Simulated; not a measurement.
**CH₃NO₄Zr: single points with varied inputs**

Aim: run CH₃NO₄Zr under a spread of inputs, and see what each costs and gives.

Computed with an electronic-structure code, Gaussian basis. Level: the settings change from run to run.

## (1) The relaxed structure

The geometry comes from an earlier relaxation with PBE0-D4 in a triple-zeta def2 set; it is a stationary point, not always the lowest conformer. Zr takes a core potential in def2 sets; no spin-orbit term is included.

10 atoms, charge 0, spin multiplicity 1.

Atoms are counted from 1 here; the program's logs count them from 0.

Bond lengths: O1–C2 1.169 Å, C2–N3 1.198 Å, N3–Zr4 2.067 Å, Zr4–O5 1.916 Å, Zr4–O6 1.916 Å, Zr4–O7 1.916 Å, O5–H8 0.952 Å, O6–H9 0.952 Å, O7–H10 0.952 Å. Angles: O1–C2–N3 180.0°, C2–N3–Zr4 179.8°, N3–Zr4–O5 108.7°, N3–Zr4–O6 108.7°, N3–Zr4–O7 108.7°, O5–Zr4–O6 110.2°, O5–Zr4–O7 110.2°, O6–Zr4–O7 110.2°, Zr4–O5–H8 166.2°, Zr4–O6–H9 166.2°, Zr4–O7–H10 166.2°.

## (2) B2PLYP/def2-TZVPD

This run has finite nuclei.

File in.yaml:

```yaml
crystal:
  periodic: [false, false, false]
  atoms:
    - {symbol: O, position_ang: [2.342323, -2.621085, 1.809784]}
    - {symbol: C, position_ang: [1.648524, -1.846954, 1.275524]}
    - {symbol: N, position_ang: [0.937213, -1.053474, 0.727937]}
    - {symbol: Zr, position_ang: [-0.284490, 0.317871, -0.219363]}
    - {symbol: O, position_ang: [-1.482465, -0.624680, -1.379918]}
    - {symbol: O, position_ang: [-1.271696, 1.282582, 1.109217]}
    - {symbol: O, position_ang: [0.810547, 1.519428, -1.232997]}
    - {symbol: H, position_ang: [-2.237498, -0.974336, -1.842857]}
    - {symbol: H, position_ang: [-1.677802, 1.944616, 1.660061]}
    - {symbol: H, position_ang: [1.215343, 2.056031, -1.907397]}
basis:
  gaussian: {orbitals: def2-TZVPD, nuclear_model: gaussian}
hamiltonian: {xc: {name: B2PLYP}}
```

Started as:

```sh
dft run in.yaml --threads 4 --pin off --events-out ev --progress --plain --max-ram 11315MiB
```

The log of the run:

```text
Functional definition: B2PLYP
  name "B2PLYP"
  cite "Grimme, J. Chem. Phys. 124, 034108 (2006) doi:10.1063/1.2148954"
  cite "Becke, Phys. Rev. A 38, 3098 (1988) doi:10.1103/PhysRevA.38.3098"
  cite "Lee, Yang & Parr, Phys. Rev. B 37, 785 (1988) doi:10.1103/PhysRevB.37.785"
  parameter a = 0.53
  parameter c = 0.27
  exchange = (1 - a)*b88_x + a*exact_x
  correlation = (1 - c)*lyp_c + c*(mp2_os + mp2_ss)
2060 factors; integrals over basis functions are off by at most 9.0e-4 eV
mean field evaluation 1: about -12015.9671 eV, gradient 1.0e2 eV
mean field evaluation 2: about -12016.0915 eV, gradient 1.0e2 eV
mean field evaluation 4: about -12032.1927 eV, gradient 1.4e1 eV
mean field evaluation 8: about -12032.5813 eV, gradient 5.9e-1 eV
mean field evaluation 16: about -12032.6061 eV, gradient 1.5e-4 eV
mean field -12032.60605165 eV, -442.1901164047 hartree, gradient 5.6e-6 eV, S^2 0.000000; 0 other end points of the search recorded, 0 dependent functions left out
6 core orbitals not correlated: weight in the atoms' cores, before any rotation towards them, 1.000 or more for the frozen orbitals, at most 0.000 for the correlated occupied ones
reference -12032.60628295 eV, -442.1901249048 hartree; 24, 24 occupied and 271, 271 virtual orbitals, 2060 factors
second order -53.48263125 eV of doubles, -0.00000000 eV of singles
Total energy: -12047.04659338 eV, -442.7207965254 hartree
```

It took 4.1 s on 4 threads of AMD EPYC 9R45, shared host; peak memory 1.1 GiB.

## (3) PBE/def2-TZVP

Options: atoms shaken by 0.15 Å, relativity set to none, high accuracy.

File in.yaml:

```yaml
crystal:
  periodic: [false, false, false]
  atoms:
    - {symbol: O, position_ang: [2.161935, -2.800026, 2.047087]}
    - {symbol: C, position_ang: [1.588651, -1.894955, 1.453366]}
    - {symbol: N, position_ang: [1.153348, -1.098583, 0.561085]}
    - {symbol: Zr, position_ang: [0.107322, 0.249767, -0.219005]}
    - {symbol: O, position_ang: [-1.635083, -0.908292, -1.313598]}
    - {symbol: O, position_ang: [-1.121988, 1.173131, 1.128599]}
    - {symbol: O, position_ang: [0.806385, 1.665646, -1.255870]}
    - {symbol: H, position_ang: [-2.306664, -1.061593, -1.679611]}
    - {symbol: H, position_ang: [-1.864310, 1.895642, 1.834475]}
    - {symbol: H, position_ang: [1.073011, 1.965798, -1.897548]}
basis:
  gaussian: {orbitals: def2-TZVP}
hamiltonian: {xc: {name: PBE}, pseudopotentials: {relativity: none}}
accuracy: high
output: {forces: true}
```

Launched as before.

The log of the run (excerpt; [...] marks lines left out):

```text
Functional definition: PBE
  name "PBE"
  cite "Perdew, Burke & Ernzerhof, Phys. Rev. Lett. 77, 3865 (1996) doi:10.1103/PhysRevLett.77.3865"
  parent pbe
[...]
4142 factors; integrals over basis functions are off by at most 9.6e-8 eV
[...]
mean field -12038.52784000 eV, -442.4077381126 hartree, gradient 1.7e-8 eV, S^2 0.000000; 0 other end points of the search recorded, 0 dependent functions left out
[...]
reference -12038.52784770 eV, -442.4077383956 hartree; 30, 30 occupied and 214, 214 virtual orbitals, 4142 factors
Total energy: -12038.52784770 eV, -442.4077383956 hartree
Atom 0 at     2.161935    -2.800026     2.047087 Å, force    -2.308071     3.342912    -1.321608 eV/Å
Atom 1 at     1.588651    -1.894955     1.453366 Å, force     1.573833    -1.539246    -1.814251 eV/Å
Atom 2 at     1.153348    -1.098583     0.561085 Å, force     3.914209    -5.123872     5.182837 eV/Å
Atom 3 at     0.107322     0.249767    -0.219005 Å, force    -9.451467     2.113138    -1.387380 eV/Å
Atom 4 at    -1.635083    -0.908292    -1.313598 Å, force    19.161167     4.974313    10.253912 eV/Å
Atom 5 at    -1.121988     1.173131     1.128599 Å, force    -1.724891     2.270046     2.209716 eV/Å
Atom 6 at     0.806385     1.665646    -1.255870 Å, force    -7.043593    -8.635646    18.422866 eV/Å
Atom 7 at    -2.306664    -1.061593    -1.679611 Å, force   -15.955094    -3.329829    -8.703133 eV/Å
Atom 8 at    -1.864310     1.895642     1.834475 Å, force     3.646056    -3.441330    -3.487340 eV/Å
Atom 9 at     1.073011     1.965798    -1.897548 Å, force     8.187851     9.369515   -19.355618 eV/Å
Dipole moment:     0.243972     0.575744     0.012068 e Å
```

It took 6 s on 4 threads of AMD EPYC 9R45, shared host; peak memory 1.4 GiB.

Largest force 23.010 eV/Å, dipole 3.00 D.

## (4) revPBE0/def2-mTZVP

Set apart from the defaults: charge -1, multiplicity 2, a point charge of 0.50 e beside it, D3(BJ) dispersion.

File in.yaml:

```yaml
crystal:
  periodic: [false, false, false]
  atoms:
    - {symbol: O, position_ang: [2.342323, -2.621085, 1.809784]}
    - {symbol: C, position_ang: [1.648524, -1.846954, 1.275524]}
    - {symbol: N, position_ang: [0.937213, -1.053474, 0.727937]}
    - {symbol: Zr, position_ang: [-0.284490, 0.317871, -0.219363]}
    - {symbol: O, position_ang: [-1.482465, -0.624680, -1.379918]}
    - {symbol: O, position_ang: [-1.271696, 1.282582, 1.109217]}
    - {symbol: O, position_ang: [0.810547, 1.519428, -1.232997]}
    - {symbol: H, position_ang: [-2.237498, -0.974336, -1.842857]}
    - {symbol: H, position_ang: [-1.677802, 1.944616, 1.660061]}
    - {symbol: H, position_ang: [1.215343, 2.056031, -1.907397]}
basis:
  gaussian: {orbitals: def2-mTZVP, point_charges: [{charge: 0.50, position_ang: [6.792, -0.292, -0.972]}]}
total_charge: -1
magnetization: {spin_polarized: true, initial_magnetization: 1}
hamiltonian: {xc: {name: revPBE0}, dispersion: d3bj}
output: {forces: true}
```

Launched as before.

The log of the run (excerpt; [...] marks lines left out):

```text
Functional definition: revPBE0
  name "revPBE0"
  cite "Zhang & Yang, Phys. Rev. Lett. 80, 890 (1998) doi:10.1103/PhysRevLett.80.890"
  cite "Adamo & Barone, J. Chem. Phys. 110, 6158 (1999) doi:10.1063/1.478522"
  cite "Perdew, Burke & Ernzerhof, Phys. Rev. Lett. 77, 3865 (1996) doi:10.1103/PhysRevLett.77.3865"
[...]
1446 factors; their error is unknown
[...]
mean field -12049.81231168 eV, -442.8224347982 hartree, gradient 1.2e-5 eV, S^2 0.750221; 10 other end points of the search recorded, 0 dependent functions left out
[...]
reference -12049.81237965 eV, -442.8224372959 hartree; 31, 30 occupied and 145, 146 virtual orbitals, 1446 factors
Total energy: -12050.22476259 eV, -442.8375920895 hartree
Atom 0 at     2.342323    -2.621085     1.809784 Å, force     0.927906    -0.956838     0.634165 eV/Å
Atom 1 at     1.648524    -1.846954     1.275524 Å, force    -1.027704     1.116975    -0.740110 eV/Å
Atom 2 at     0.937213    -1.053474     0.727937 Å, force     0.416250    -0.668507     0.504542 eV/Å
Atom 3 at    -0.284490     0.317871    -0.219363 Å, force     0.555829     0.666732    -0.691683 eV/Å
Atom 4 at    -1.482465    -0.624680    -1.379918 Å, force    -0.098566    -0.362100    -0.135640 eV/Å
Atom 5 at    -1.271696     1.282582     1.109217 Å, force    -0.309912    -0.200408     0.411604 eV/Å
Atom 6 at     0.810547     1.519428    -1.232997 Å, force    -0.109811    -0.212427     0.533582 eV/Å
Atom 7 at    -2.237498    -0.974336    -1.842857 Å, force    -0.247197     0.011309    -0.132571 eV/Å
Atom 8 at    -1.677802     1.944616     1.660061 Å, force    -0.028179     0.340412     0.058672 eV/Å
Atom 9 at     1.215343     2.056031    -1.907397 Å, force     0.113213     0.256352    -0.469644 eV/Å
Dipole moment:    -1.284143    -0.170252     0.387691 e Å
```

Run time: 6.5 s. Hardware: 4 threads of AMD EPYC 9R45, shared host; peak memory 0.81 GiB.

Largest force 1.689 eV/Å, ⟨S²⟩ 0.750.

## (5) SPW92/def2-TZVPD

Changes to in.yaml since step 4:

```diff
@@ -14,6 +14,4 @@
 basis:
-  gaussian: {orbitals: def2-mTZVP, point_charges: [{charge: 0.50, position_ang: [6.792, -0.292, -0.972]}]}
-total_charge: -1
-magnetization: {spin_polarized: true, initial_magnetization: 1}
-hamiltonian: {xc: {name: revPBE0}, dispersion: d3bj}
+  gaussian: {orbitals: def2-TZVPD}
+hamiltonian: {xc: {name: SPW92}}
 output: {forces: true}
```

Launched as before.

The log of the run (excerpt; [...] marks lines left out):

```text
Functional definition: SPW92
  name "SPW92"
  cite "Dirac, Proc. Camb. Phil. Soc. 26, 376 (1930) doi:10.1017/S0305004100016108"
  cite "Slater, Phys. Rev. 81, 385 (1951) doi:10.1103/PhysRev.81.385"
  cite "Perdew & Wang, Phys. Rev. B 45, 13244 (1992) doi:10.1103/PhysRevB.45.13244"
[...]
1563 factors; their error is unknown
[...]
mean field -11974.10191956 eV, -440.0401292060 hartree, gradient 4.2e-5 eV, S^2 0.000000; 0 other end points of the search recorded, 0 dependent functions left out
[...]
reference -11974.10199820 eV, -440.0401320960 hartree; 30, 30 occupied and 271, 271 virtual orbitals, 1563 factors
Total energy: -11974.10199820 eV, -440.0401320960 hartree
Atom 0 at     2.342323    -2.621085     1.809784 Å, force     0.314386    -0.351098     0.242331 eV/Å
Atom 1 at     1.648524    -1.846954     1.275524 Å, force    -0.014582     0.015998    -0.010967 eV/Å
Atom 2 at     0.937213    -1.053474     0.727937 Å, force    -0.435015     0.487262    -0.336443 eV/Å
Atom 3 at    -0.284490     0.317871    -0.219363 Å, force     0.070606    -0.080012     0.054414 eV/Å
Atom 4 at    -1.482465    -0.624680    -1.379918 Å, force     0.639435     0.312413     0.422874 eV/Å
Atom 5 at    -1.271696     1.282582     1.109217 Å, force     0.370714    -0.556239    -0.487932 eV/Å
Atom 6 at     0.810547     1.519428    -1.232997 Å, force    -0.364226    -0.481699     0.567126 eV/Å
Atom 7 at    -2.237498    -0.974336    -1.842857 Å, force    -0.576409    -0.267368    -0.359152 eV/Å
Atom 8 at    -1.677802     1.944616     1.660061 Å, force    -0.315528     0.505176     0.422169 eV/Å
Atom 9 at     1.215343     2.056031    -1.907397 Å, force     0.310618     0.415567    -0.514421 eV/Å
Dipole moment:    -0.568714     0.637511    -0.440200 e Å
```

Wall time 1.2 s (4 threads of AMD EPYC 9R45, shared host); peak memory 0.46 GiB.

Largest force 0.828 eV/Å, dipole 4.62 D.

## (6) rPW86-PBE/def2-TZVPD

Set apart from the defaults: charge +1, multiplicity 2, D4 dispersion.

Changes to in.yaml since step 5:

```diff
@@ -15,3 +15,4 @@
   gaussian: {orbitals: def2-TZVPD}
-hamiltonian: {xc: {name: SPW92}}
-output: {forces: true}
+total_charge: 1
+magnetization: {spin_polarized: true, initial_magnetization: 1}
+hamiltonian: {xc: {name: rPW86-PBE}, dispersion: d4}
```

The command is unchanged.

The log of the run (excerpt; [...] marks lines left out):

```text
Functional definition: rPW86-PBE
  name "rPW86-PBE"
  cite "Murray, Lee & Langreth, J. Chem. Theory Comput. 5, 2754 (2009) doi:10.1021/ct900365q"
  cite "Perdew, Burke & Ernzerhof, Phys. Rev. Lett. 77, 3865 (1996) doi:10.1103/PhysRevLett.77.3865"
  parent pbe
[...]
1563 factors; their error is unknown
[...]
mean field -12069.78368091 eV, -443.5563690801 hartree, gradient 3.4e-6 eV, S^2 0.755147; 20 other end points of the search recorded, 0 dependent functions left out
reference -12069.78386044 eV, -443.5563756778 hartree; 30, 29 occupied and 271, 272 virtual orbitals, 1563 factors
Total energy: -12070.02198221 eV, -443.5651264914 hartree
```

Run time: 66 s. Hardware: 4 threads of AMD EPYC 9R45, shared host; peak memory 1.6 GiB.

⟨S²⟩ 0.755.

## (7) SVWN5/STO-3G

Set apart from the defaults: multiplicity 3.

Changes to in.yaml since step 6:

```diff
@@ -14,5 +14,5 @@
 basis:
-  gaussian: {orbitals: def2-TZVPD}
-total_charge: 1
-magnetization: {spin_polarized: true, initial_magnetization: 1}
-hamiltonian: {xc: {name: rPW86-PBE}, dispersion: d4}
+  gaussian: {orbitals: STO-3G}
+magnetization: {spin_polarized: true, initial_magnetization: 2}
+hamiltonian: {xc: {name: SVWN5}}
+output: {forces: true}
```

The command is unchanged.

The log of the run (excerpt; [...] marks lines left out):

```text
Functional definition: SVWN5
  name "SVWN5"
  cite "Dirac, Proc. Camb. Phil. Soc. 26, 376 (1930) doi:10.1017/S0305004100016108"
  cite "Slater, Phys. Rev. 81, 385 (1951) doi:10.1103/PhysRev.81.385"
  cite "Vosko, Wilk & Nusair, Can. J. Phys. 58, 1200 (1980) doi:10.1139/p80-159"
[...]
801 factors; integrals over basis functions are off by at most 5.5e-5 eV
[...]
mean field -105792.67490810 eV, -3887.8090940221 hartree, gradient 1.2e-6 eV, S^2 2.001037; 10 other end points of the search recorded, 0 dependent functions left out
[...]
reference -105792.67493471 eV, -3887.8090949999 hartree; 45, 43 occupied and 15, 17 virtual orbitals, 801 factors
Total energy: -105792.67493471 eV, -3887.8090949999 hartree
Atom 0 at     2.342323    -2.621085     1.809784 Å, force     6.736594    -7.522363     5.187315 eV/Å
Atom 1 at     1.648524    -1.846954     1.275524 Å, force    -1.237717     1.386492    -0.944862 eV/Å
Atom 2 at     0.937213    -1.053474     0.727937 Å, force    -5.729380     6.400768    -4.485684 eV/Å
Atom 3 at    -0.284490     0.317871    -0.219363 Å, force    -0.856512     0.491941     1.432851 eV/Å
Atom 4 at    -1.482465    -0.624680    -1.379918 Å, force     3.313026     1.754941     1.841043 eV/Å
Atom 5 at    -1.271696     1.282582     1.109217 Å, force     2.474540    -3.423460    -3.163667 eV/Å
Atom 6 at     0.810547     1.519428    -1.232997 Å, force    -1.984689    -2.249230     2.529121 eV/Å
Atom 7 at    -2.237498    -0.974336    -1.842857 Å, force    -2.933726    -1.487693    -1.828849 eV/Å
Atom 8 at    -1.677802     1.944616     1.660061 Å, force    -1.574273     2.581724     2.109246 eV/Å
Atom 9 at     1.215343     2.056031    -1.907397 Å, force     1.792137     2.066880    -2.676515 eV/Å
Dipole moment:    -0.512059     0.586045    -0.451808 e Å
```

Run time: 3.8 s. Hardware: 4 threads of AMD EPYC 9R45, shared host.

Largest force 11.352 eV/Å, dipole 4.32 D, ⟨S²⟩ 2.001.

## (8) PBE0-DH/def2-mTZVP

This run has the search for lower states set to light.

Changes to in.yaml since step 7:

```diff
@@ -14,5 +14,5 @@
 basis:
-  gaussian: {orbitals: STO-3G}
-magnetization: {spin_polarized: true, initial_magnetization: 2}
-hamiltonian: {xc: {name: SVWN5}}
+  gaussian: {orbitals: def2-mTZVP}
+hamiltonian: {xc: {name: PBE0-DH}}
+scf: {lower_state_search: light}
 output: {forces: true}
```

Same command.

The log of the run (excerpt; [...] marks lines left out):

```text
Functional definition: PBE0-DH
  name "PBE0-DH"
  cite "Brémond & Adamo, J. Chem. Phys. 135, 024106 (2011) doi:10.1063/1.3604569"
  cite "Perdew, Burke & Ernzerhof, Phys. Rev. Lett. 77, 3865 (1996) doi:10.1103/PhysRevLett.77.3865"
[...]
1672 factors; integrals over basis functions are off by at most 9.1e-4 eV
[...]
mean field -12035.02309196 eV, -442.2789409977 hartree, gradient 5.0e-6 eV, S^2 0.000000; 0 other end points of the search recorded, 0 dependent functions left out
6 core orbitals not correlated: weight in the atoms' cores, before any rotation towards them, 1.000 or more for the frozen orbitals, at most 0.000 for the correlated occupied ones
reference -12035.02313004 eV, -442.2789423973 hartree; 24, 24 occupied and 146, 146 virtual orbitals, 1672 factors
second order -46.38453593 eV of doubles, -0.00000000 eV of singles
[...]
Total energy: -12040.82119703 eV, -442.4920174291 hartree
Atom 0 at     2.342323    -2.621085     1.809784 Å, force     0.028371    -0.031933     0.022054 eV/Å
Atom 1 at     1.648524    -1.846954     1.275524 Å, force    -0.099664     0.110998    -0.076536 eV/Å
Atom 2 at     0.937213    -1.053474     0.727937 Å, force     0.157342    -0.175420     0.121091 eV/Å
Atom 3 at    -0.284490     0.317871    -0.219363 Å, force    -0.029103     0.031806    -0.022814 eV/Å
Atom 4 at    -1.482465    -0.624680    -1.379918 Å, force     0.010242    -0.134486    -0.137274 eV/Å
Atom 5 at    -1.271696     1.282582     1.109217 Å, force    -0.108659    -0.039102     0.154075 eV/Å
Atom 6 at     0.810547     1.519428    -1.232997 Å, force     0.155383     0.109423     0.028361 eV/Å
Atom 7 at    -2.237498    -0.974336    -1.842857 Å, force    -0.092457     0.023638     0.013011 eV/Å
Atom 8 at    -1.677802     1.944616     1.660061 Å, force     0.005821     0.095734    -0.009673 eV/Å
Atom 9 at     1.215343     2.056031    -1.907397 Å, force    -0.027274     0.009343    -0.092293 eV/Å
Dipole moment:    -0.594471     0.666496    -0.460217 e Å
```

It took 4.9 s on 4 threads of AMD EPYC 9R45, shared host; peak memory 0.66 GiB.

Largest force 0.265 eV/Å, dipole 4.83 D.

## (9) BLYP/def2-mTZVP

Set apart from the defaults: D3(BJ) dispersion, relativity set to none.

Changes to in.yaml since step 8:

```diff
@@ -15,4 +15,3 @@
   gaussian: {orbitals: def2-mTZVP}
-hamiltonian: {xc: {name: PBE0-DH}}
-scf: {lower_state_search: light}
+hamiltonian: {xc: {name: BLYP}, dispersion: d3bj, pseudopotentials: {relativity: none}}
 output: {forces: true}
```

Same command.

The log of the run (excerpt; [...] marks lines left out):

```text
Functional definition: BLYP
  name "BLYP"
  cite "Becke, Phys. Rev. A 38, 3098 (1988) doi:10.1103/PhysRevA.38.3098"
  cite "Lee, Yang & Parr, Phys. Rev. B 37, 785 (1988) doi:10.1103/PhysRevB.37.785"
[...]
1383 factors; their error is unknown
[...]
mean field -12053.04498598 eV, -442.9412333873 hartree, gradient 1.1e-5 eV, S^2 0.000000; 0 other end points of the search recorded, 0 dependent functions left out
[...]
reference -12053.04544836 eV, -442.9412503796 hartree; 30, 30 occupied and 146, 146 virtual orbitals, 1383 factors
Total energy: -12053.48859808 eV, -442.9575358314 hartree
Atom 0 at     2.342323    -2.621085     1.809784 Å, force     1.199346    -1.338482     0.923761 eV/Å
Atom 1 at     1.648524    -1.846954     1.275524 Å, force    -0.333796     0.372236    -0.256834 eV/Å
Atom 2 at     0.937213    -1.053474     0.727937 Å, force    -0.513080     0.570983    -0.393843 eV/Å
Atom 3 at    -0.284490     0.317871    -0.219363 Å, force     0.220973    -0.249139     0.171368 eV/Å
Atom 4 at    -1.482465    -0.624680    -1.379918 Å, force     0.084955    -0.275161    -0.270627 eV/Å
Atom 5 at    -1.271696     1.282582     1.109217 Å, force    -0.210303    -0.142578     0.302560 eV/Å
Atom 6 at     0.810547     1.519428    -1.232997 Å, force     0.317782     0.201604     0.118123 eV/Å
Atom 7 at    -2.237498    -0.974336    -1.842857 Å, force    -0.743155    -0.288981    -0.402440 eV/Å
Atom 8 at    -1.677802     1.944616     1.660061 Å, force    -0.358132     0.663569     0.479044 eV/Å
Atom 9 at     1.215343     2.056031    -1.907397 Å, force     0.335410     0.485950    -0.671111 eV/Å
Dipole moment:    -0.572048     0.641365    -0.442875 e Å
```

Run time: 1.2 s. Hardware: 4 threads of AMD EPYC 9R45, shared host.

Largest force 2.021 eV/Å, dipole 4.64 D.

## (10) All runs side by side

| level | charge | multiplicity | geometry | functions | energy (eV) | time |
| --- | --- | --- | --- | --- | --- | --- |
| B2PLYP/def2-TZVPD | 0 | 1 | relaxed | 301 | -12047.047 | 4.1 s |
| PBE/def2-TZVP | 0 | 1 | shaken | 244 | -12038.528 | 6 s |
| revPBE0/def2-mTZVP | -1 | 2 | relaxed, point charge | 176 | -12050.225 | 6.5 s |
| SPW92/def2-TZVPD | 0 | 1 | relaxed | 301 | -11974.102 | 1.2 s |
| rPW86-PBE/def2-TZVPD | 1 | 2 | relaxed | 301 | -12070.022 | 66 s |
| SVWN5/STO-3G | 0 | 3 | relaxed | 60 | -105792.675 | 3.8 s |
| PBE0-DH/def2-mTZVP | 0 | 1 | relaxed | 176 | -12040.821 | 4.9 s |
| BLYP/def2-mTZVP | 0 | 1 | relaxed | 176 | -12053.489 | 1.2 s |

## (11) Results

| quantity | value |
| --- | --- |
| runs | 8 |
| quickest | BLYP/def2-mTZVP, 1.2 s |
| slowest | rPW86-PBE/def2-TZVPD, 66 s |
| spread of total energies, same state and geometry | 79.4 eV |
| dipole, same state and geometry | 4.62 to 4.83 D |

What this shows: rPW86-PBE/def2-TZVPD took 55 times as long as BLYP/def2-mTZVP. The jobs differ in tasks and options as well as level. The totals spread over 79 eV; they can't be compared across methods or bases. At the PBE0-D4/def2-TZVP geometry and in the same state, the sound runs without point charges leave forces up to 2.02 eV/Å (BLYP/def2-mTZVP), against 23.0 eV/Å where the atoms were moved. At that geometry and state the dipole changes by 5 % between the lowest and highest value.
